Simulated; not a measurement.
# SnO₂ with one O vacancy: a line through a two-coordinate scan

How does the energy of SnO₂ with one O vacancy (11 atoms in the cell, cell charge +2) vary with shift of O7 across the path, along a normal, at path of O7 from its site (0) to the vacancy (1), 2.693 Å = 0.167?

Method: DFT PBEsol+D3(BJ), scalar-relativistic, plane waves, PAW.

3 further runs of the same task are left out: 3 set aside as unsound or not needed.

### Step 1. Starting point

The structure is trigonal, space group R-3m (No. 166). Conventional cell: a = 3.216 Å, b = 3.216 Å, c = 12.333 Å, α = 90.00°, β = 90.00°, γ = 120.00°. Sn (site symmetry -3m) has 6 O at 2.10 Å as nearest neighbours. O (site symmetry 3m) is surrounded by 3 Sn at 2.10 Å.

As a file:

```
Sn O
1.0
     3.21567    1.85657    4.11087
    -3.21567    1.85657    4.11087
     0.00000   -3.71313    4.11087
Sn O
4 8
Cartesian
  0.0000 0.0000 10.6651
  0.0000 -1.8566 6.5542
  -1.6078 0.9283 6.5542
  1.6078 0.9283 6.5542
  -1.6078 -0.9283 5.5791
  1.6078 -0.9283 5.5791
  0.0000 1.8566 5.5791
  0.0000 0.0000 7.5293
  0.0000 0.0000 1.4683
  0.0000 -1.8566 3.4184
  -1.6078 0.9283 3.4184
  1.6078 0.9283 3.4184
```

It goes back to an entry of the Materials Project, which need not be the stable form.

It is the result of an earlier relaxation at this level (volume 12.27 Å³/atom; gap on the mesh: 1.52 eV).

### Step 2. Plan of the line

Atoms count from 1 in the order of the input.

An atom moved over a plane that holds its own site and a neighbouring vacancy.

First coordinate, path of O7 from its site (0) to the vacancy (1), 2.693 Å: 9 values from −0.167 to 1.167. Second coordinate, shift of O7 across the path, along a normal: 7 values from −0.9 Å.

Nothing else is relaxed (all other atoms held at the sites of the perfect crystal). Points are written as (first, second).

### Step 3. The run at (0.167, −0.9 Å)

input.yaml reads:

```yaml
crystal:
  lattice:
    - [3.2156683686, 1.8565669983, 4.110868686]
    - [-3.2156683686, 1.8565669983, 4.110868686]
    - [0.0, -3.7131339965, 4.110868686]
  atoms:
    - { symbol: Sn, position: [0.8647871667, 0.8647871667, 0.8647871667] }
    - { symbol: Sn, position: [0.3647871667, 0.3647871667, 0.8647871667] }
    - { symbol: Sn, position: [0.3647871667, 0.8647871667, 0.3647871667] }
    - { symbol: Sn, position: [0.8647871667, 0.3647871667, 0.3647871667] }
    - { symbol: O, position: [0.6190548989, 0.1190548989, 0.6190548989] }
    - { symbol: O, position: [0.6190548989, 0.6190548989, 0.1190548989] }
    - { symbol: O, position: [0.5953081381, 0.503106367, 0.503106367] }
    - { symbol: O, position: [0.1190548989, 0.1190548989, 0.1190548989] }
    - { symbol: O, position: [0.1105194344, 0.1105194344, 0.6105194344] }
    - { symbol: O, position: [0.1105194344, 0.6105194344, 0.1105194344] }
    - { symbol: O, position: [0.6105194344, 0.1105194344, 0.1105194344] }
total_charge: 2
basis:
  ecutwfc: 420
kpoints:
  mp_grid: { grid: [6, 6, 6] }
hamiltonian:
  xc: pbesol
  pseudopotentials: { kind: paw }
  dispersion: d3bj
scf:
  occupations: { method: gaussian, width: 0.05 }
output:
  forces: true
  stress: true
  eigenvalues: true
  write_density: true
  write_potential: true
  elf: true
  volumetric_format: npy
```

The run is started by

```bash
$ dft run input.yaml --threads 4 --pin off --max-ram 8192MiB --backend cpu --events-out ev --progress --plain --runs-dir out
```

Log:

```text
Warning: RAYON_NUM_THREADS=4 ignored (pool sized by the plan → 4); use --threads N
Engine: dft, aarch64-unknown-linux-gnu
Pseudopotentials: kind: paw
Pseudopotential: Sn, paw, valence charge 14, recommended cutoff 420 eV (normal), Sn.paw
Pseudopotential: O, paw, valence charge 6, recommended cutoff 420 eV (normal), O.paw
Functional definition: PBEsol
  exchange = pbesol_x
  correlation = pbesol_c
Crystal: 11 atoms, lattice volume = 147.254 Å³
Basis set: ecut = 420 eV, 2893 PW (Γ), exchange–correlation on 80×80×80 points (8 copies of the dense FFT grid, shifted against one another)
Bands: 59, of which v1, the nominal top of the filled ones, is band 48 counted from 1 (47 counted from 0)
Symmetry: 2 space group operations
Space group: Cm (ITA 8), of the structure as read, at distance tolerance 5.3e-5 Å
k-points: 68 of 216 (time reversal used)
Non-local potential: Sn, projectors of the file, l = 0: 2, l = 1: 2, l = 2: 2, l = 3: 2
Non-local potential: O, projectors of the file, l = 0: 2, l = 1: 2, l = 2: 1
PAW form: soft (Blöchl's): semilocal exchange-correlation on the pseudo side does not see the compensation charge
PAW frozen core: Sn, regenerated for the run's functional, and the local potential with it (the file was generated under x = pbe(κ = 0.804, μ = 0.2195149727645171), c = pbe(β = 0.06672455060314922))
PAW frozen core: O, regenerated for the run's functional, and the local potential with it (the file was generated under x = pbe(κ = 0.804, μ = 0.2195149727645171), c = pbe(β = 0.06672455060314922))
PAW one-centre angular grid: Sn, 590 points (default); XC on 64 Gauss nodes
PAW one-centre angular grid: O, 110 points (default); XC on 64 Gauss nodes
Initial density: superposition of atomic densities (neutral atoms scaled as one to the charged cell's electrons: chi_scale 0, normalization atom), corrected by the library's trained network
Initial wavefunctions: pseudopotential atomic-orbital guess
Functional: x = pbesol(κ = 0.804, μ = 0.12345679012345678), c = pbesol(β = 0.046)
SCF iter   1: F=—  HF=-27736.615968 eV  |F-HF|=—  |Δ(HF+E_count)|=         —  Δρ=4.87e-2  dr2=5.10e0  ethr=1.77e-3  ⟨swp⟩=5.8  Hψ=17371  notcnv=0  defer=88
preconditioner: auto → Resta (q_TF=auto, 2.541 Å⁻¹)  ε∞=3.5  [insulator: Δε(μ)=0.125 eV  Ē_g=19.041 eV  σ=0.050 eV  W_gap=0.55  n_scr=50 (ndim 8)  ℏωp=30.0 eV  f_vac=0.081  D(μ)=0.92/eV (n_scr^D=0)  ε∞_Penn≈3.5]
SCF iter   2: F=—  HF=-27735.106036 eV  |F-HF|=—  |Δ(HF+E_count)|=    1.51e0  Δρ=2.69e-2  dr2=1.34e0  ethr=1.77e-3  ⟨swp⟩=3.0  Hψ=8610  notcnv=0  defer=359
preconditioner: auto → LDOS  [metal: Δε(μ)=0.018 eV  Ē_g=18.546 eV  σ=0.050 eV  W_gap=0.20  n_scr=50 (ndim 8)  ℏωp=30.0 eV  f_vac=0.086  D(μ)=2.08/eV (n_scr^D=14)  β→1.0]
SCF iter   3: F=—  HF=-27734.714748 eV  |F-HF|=—  |Δ(HF+E_count)|=   3.91e-1  Δρ=1.92e-2  dr2=5.57e-1  ethr=1.40e-3  ⟨swp⟩=3.0  Hψ=7844  notcnv=0  defer=359
SCF iter   4: F=—  HF=-27734.615290 eV  |F-HF|=—  |Δ(HF+E_count)|=   9.95e-2  Δρ=4.69e-3  dr2=3.84e-2  ethr=5.80e-4  ⟨swp⟩=2.6  Hψ=8023  notcnv=0  defer=345
SCF iter   5: F=—  HF=-27734.608718 eV  |F-HF|=—  |Δ(HF+E_count)|=   6.57e-3  Δρ=1.88e-3  dr2=5.89e-3  ethr=4.00e-5  ⟨swp⟩=2.1  Hψ=7149  notcnv=0  defer=345
SCF iter   6: F=—  HF=-27734.607786 eV  |F-HF|=—  |Δ(HF+E_count)|=   9.31e-4  Δρ=5.99e-4  dr2=4.69e-4  ethr=6.14e-6  ⟨swp⟩=3.0  Hψ=7467  notcnv=0  defer=345
SCF iter   7: F=—  HF=-27734.607851 eV  |F-HF|=—  |Δ(HF+E_count)|=   6.53e-5  Δρ=2.78e-4  dr2=1.21e-4  ethr=4.88e-7  ⟨swp⟩=2.5  Hψ=6533  notcnv=0  defer=345
SCF iter   8: F=—  HF=-27734.607863 eV  |F-HF|=—  |Δ(HF+E_count)|=   1.14e-5  Δρ=1.40e-4  dr2=2.51e-5  ethr=1.26e-7  ⟨swp⟩=2.0  Hψ=4915  notcnv=0  defer=345
SCF iter   9: F=—  HF=-27734.607878 eV  |F-HF|=—  |Δ(HF+E_count)|=   1.54e-5  Δρ=7.88e-5  dr2=7.55e-6  ethr=2.61e-8  ⟨swp⟩=2.0  Hψ=4958  notcnv=0  defer=345
SCF iter  10: F=—  HF=-27734.607878 eV  |F-HF|=—  |Δ(HF+E_count)|=   6.43e-7  Δρ=4.36e-5  dr2=2.24e-6  ethr=7.86e-9  ⟨swp⟩=2.2  Hψ=4525  notcnv=0  defer=345
SCF iter  11: F=—  HF=-27734.607877 eV  |F-HF|=—  |Δ(HF+E_count)|=   2.43e-7  Δρ=1.19e-5  dr2=2.32e-7  ethr=2.34e-9  ⟨swp⟩=2.0  Hψ=5055  notcnv=0  defer=345
SCF iter  12: F=-27734.607877 eV  HF=-27734.607877 eV  |F-HF|=4.19e-9  |Δ(HF+E_count)|=   4.09e-8  Δρ=3.42e-6  dr2=1.46e-8  ethr=1.04e-10  ⟨swp⟩=18.7  Hψ=33776  notcnv=0
SCF 1 converged in 12 iterations: F = -27734.607877 eV  dr2 = 1.46e-8
SCF converged after 12 iterations
Free energy (F): -27734.607877 eV
Harris-Foulkes:  -27734.607877 eV  (|F-HF|=4.19e-9)
Internal energy: -27734.605203 eV  (E = F + TS)
E sigma→0 (E₀):  -27734.606540 eV
Entropy (-TS):   -0.002674 eV (-0.243 meV/atom)
Fermi energy:    8.783518 eV
--- Per-component energies (eV) ---
  E_band       = -365.627682
  E_kinetic    = 1968.289396
  E_local      = -6655.103419  (includes V_loc(G=0)·N_el)
  E_nonlocal   = 228.743638
  E_hartree    = 3414.878400
  E_xc         = -2001.474503
  E_vxc        = -1011.834189  (∫ρ·V_xc dr)
  E_paw        = -17362.589837  (= ΣΔE_a)
  E_vpaw       = -1725.497261  (= ΣTr[D̂ρ^β])
  E_aug_tail   = 0.016728  (compensation charges beyond the density's cutoff)
  E_ewald      = -7326.650172
  E_disp       = -2.101809  (pairwise vdW)
  E_core_change = 1.386374  (= ΣΔE_core)
  E_smearing   = -0.002674  (= −TS)
  E_closure    = 0.000000  (closes the sum)
  E_deformation_potential = 33.359823  (in the stress; not in F)
  Σ components = -27734.607877   (vs F -27734.607877, Δ=0.00e0)
--- Forces (eV/Å), atoms counted from 1 ---
  atom   1  Sn    -2.52890429    -1.46006357     0.82417967
  atom   2  Sn     2.48194257    -2.77474359     0.61104624
  atom   3  Sn    -1.16202715     3.53679711     0.61104624
  atom   4  Sn    26.77440413    15.45820943    -2.65072228
  atom   5  O      3.51471370    -2.71074780    -2.33452498
  atom   6  O     -0.59021961     4.39920525    -2.33452498
  atom   7  O    -29.71052213   -17.15337795     5.67624281
  atom   8  O     -0.23425437    -0.13524683    -0.16397240
  atom   9  O      1.23931318    -0.49912955    -0.06589075
  atom  10  O      0.18739772     1.32284147    -0.06589075
  atom  11  O      0.02817671     0.01626783    -0.10699297
  max |Σ_I F_I| component: 2.05e-5 eV/Å
--- Stress (GPa, compression-positive) ---
       47.737038      15.126134      -0.829921
       15.126134      30.270882      -0.479155
       -0.829923      -0.479156       3.046504
  P = ⅓ Tr σ = 27.0181 GPa (270.181 kbar)
--- Band table (eV; the first three rows and the last of 68) ---
  k-point 0: bands = ["-15.7310", "-12.5892", "-12.4494", "-12.2015", "-11.9705", "-11.8473", "-11.7761", "-11.7098", "-11.6930", "-11.6413", "-11.6187", "-11.5797", "-11.5118", "-11.4938", "-11.3812", "-11.2915", "-11.2657", "-11.2414", "-11.2049", "-11.0736", "-9.9085", "-9.3209", "-9.0807", "-8.1599", "-7.1015", "-6.7872", "-6.2833", "-0.0621", "1.2074", "1.7900", "3.0187", "3.1128", "3.5183", "3.8756", "4.1035", "4.7347", "5.0620", "6.3662", "6.5216", "6.8219", "7.2186", "7.3749", "7.7224", "7.7360", "7.8346", "8.0804", "8.1169", "8.7341", "8.8244", "11.8944", "11.9419", "12.5540", "13.9265", "14.3708", "15.1254", "15.3791", "15.9388", "16.5219", "17.7372"]
  k-point 1: bands = ["-15.7253", "-12.5473", "-12.4153", "-12.1942", "-11.9572", "-11.8598", "-11.7697", "-11.7222", "-11.6859", "-11.6487", "-11.6366", "-11.5952", "-11.5289", "-11.5122", "-11.4143", "-11.3023", "-11.2925", "-11.2462", "-11.2161", "-11.0971", "-9.8734", "-9.2810", "-9.0316", "-8.1334", "-7.1283", "-6.8288", "-6.3073", "-0.0219", "1.2354", "1.9262", "3.0234", "3.2056", "3.6015", "3.8514", "4.0562", "4.7508", "5.0373", "5.9682", "6.4236", "6.8899", "7.1039", "7.4278", "7.6329", "7.7690", "7.8707", "8.0991", "8.1981", "8.6874", "8.8054", "11.6600", "11.9861", "12.8135", "14.0687", "14.4529", "15.0163", "15.3406", "16.2756", "16.5356", "17.6964"]
  k-point 2: bands = ["-15.7139", "-12.4418", "-12.3289", "-12.1816", "-11.9381", "-11.8963", "-11.7784", "-11.7499", "-11.6892", "-11.6764", "-11.6634", "-11.6337", "-11.5875", "-11.5457", "-11.4622", "-11.3293", "-11.2912", "-11.2584", "-11.2338", "-11.1424", "-9.7869", "-9.3049", "-8.8690", "-8.0390", "-7.2284", "-6.9009", "-6.3556", "0.0601", "1.2897", "2.3010", "2.9321", "3.3355", "3.6685", "3.8015", "4.2997", "4.7658", "5.0178", "5.4070", "6.1089", "6.5681", "6.9264", "7.3664", "7.6831", "7.7241", "7.9397", "8.0762", "8.3575", "8.6357", "9.1180", "11.1444", "11.9964", "13.2905", "14.1651", "14.5442", "15.1219", "15.6125", "16.1207", "16.9997", "17.7949"]
  k-point 67: bands = ["-15.7298", "-12.5954", "-12.4483", "-12.2078", "-11.9750", "-11.8473", "-11.7747", "-11.7140", "-11.6895", "-11.6455", "-11.6295", "-11.5800", "-11.5089", "-11.4982", "-11.3779", "-11.2982", "-11.2647", "-11.2440", "-11.2055", "-11.0754", "-9.6384", "-9.2773", "-8.9717", "-8.3045", "-7.3638", "-7.0037", "-6.3884", "0.0304", "1.6501", "2.3059", "3.2611", "3.4343", "3.8887", "4.2889", "4.4523", "5.0482", "5.3901", "6.0673", "6.1528", "6.2524", "6.5141", "6.7828", "7.0313", "7.0992", "7.1757", "7.2688", "7.6764", "8.5450", "9.3411", "11.8539", "12.1270", "12.8576", "14.5757", "14.7489", "15.5592", "16.4596", "16.6981", "17.0939", "17.4694"]
```

Wall time 50 s (4 threads of Arm Neoverse N1, shared host); peak memory 0.74 GiB.

Axes a, b and c in the maps are those of this run's conventional cell (a, b, c = 9.021, 6.431, 5.540 Å).

Density in a lattice plane of the grid's cell (edges 9.02 and 5.54 Å, at 0.250 of the third edge), which holds Sn and O.

Values in e/Å³, 8 rows by 12 columns:
```
 0.08  0.09  0.21  0.50  6.02  2.54  0.08  0.09  0.21  0.50  6.02  2.54
 0.09  1.24  2.90  0.64  1.06  0.19  0.09  1.24  2.90  0.64  1.06  0.19
 0.43 11.42  5.57  0.20  0.09  0.13  0.43 11.42  5.57  0.20  0.09  0.13
 0.63  2.05  0.37  0.07  0.58  1.69  0.63  2.05  0.37  0.07  0.58  1.69
 0.24  0.12  0.05  0.22  5.37  3.82  0.24  0.12  0.05  0.22  5.37  3.82
 0.06  0.02  0.02  0.25  1.35  0.41  0.06  0.02  0.02  0.25  1.35  0.41
 0.06  0.01  0.02  0.09  0.20  0.20  0.06  0.01  0.02  0.09  0.20  0.20
 0.12  0.02  0.04  0.12  1.04  1.66  0.12  0.02  0.04  0.12  1.04  1.66
```
Columns run along the first of these edges and rows up along the second, over one cell in 12 and 8 even steps from the bottom left corner. Atoms in the plane (fractional): Sn at (0.11, 0.64), Sn at (0.61, 0.64), O at (0.87, 0.38), O at (0.37, 0.38), O at (0.86, 0.89), O at (0.36, 0.89).

ELF in the same plane.

Values, 8 rows by 12 columns:
```
0.14 0.13 0.17 0.47 0.50 0.85 0.14 0.13 0.17 0.47 0.50 0.85
0.08 0.25 0.13 0.37 0.83 0.44 0.08 0.25 0.13 0.37 0.83 0.44
0.19 0.01 0.07 0.15 0.05 0.19 0.19 0.01 0.07 0.15 0.05 0.19
0.22 0.18 0.21 0.06 0.80 0.83 0.22 0.18 0.21 0.06 0.80 0.83
0.20 0.11 0.05 0.53 0.68 0.75 0.20 0.11 0.05 0.53 0.68 0.75
0.04 0.02 0.02 0.52 0.77 0.50 0.04 0.02 0.02 0.52 0.77 0.50
0.08 0.01 0.01 0.09 0.11 0.17 0.08 0.01 0.01 0.09 0.11 0.17
0.36 0.02 0.04 0.13 0.74 0.80 0.36 0.02 0.04 0.13 0.74 0.80
```
Columns run along the first of these edges and rows up along the second, over one cell in 12 and 8 even steps from the bottom left corner. Atoms in the plane (fractional): Sn at (0.11, 0.64), Sn at (0.61, 0.64), O at (0.87, 0.38), O at (0.37, 0.38), O at (0.86, 0.89), O at (0.36, 0.89).

Both are smooth fields of the valence electrons: close to the nuclei they are not physical.

Outside the cores ELF peaks at 0.89 beside O, off the lines to its neighbours, 0.6 Å from O; 0.89 in the shell around O, 0.6 Å from O.

[end of part 1 of 2]
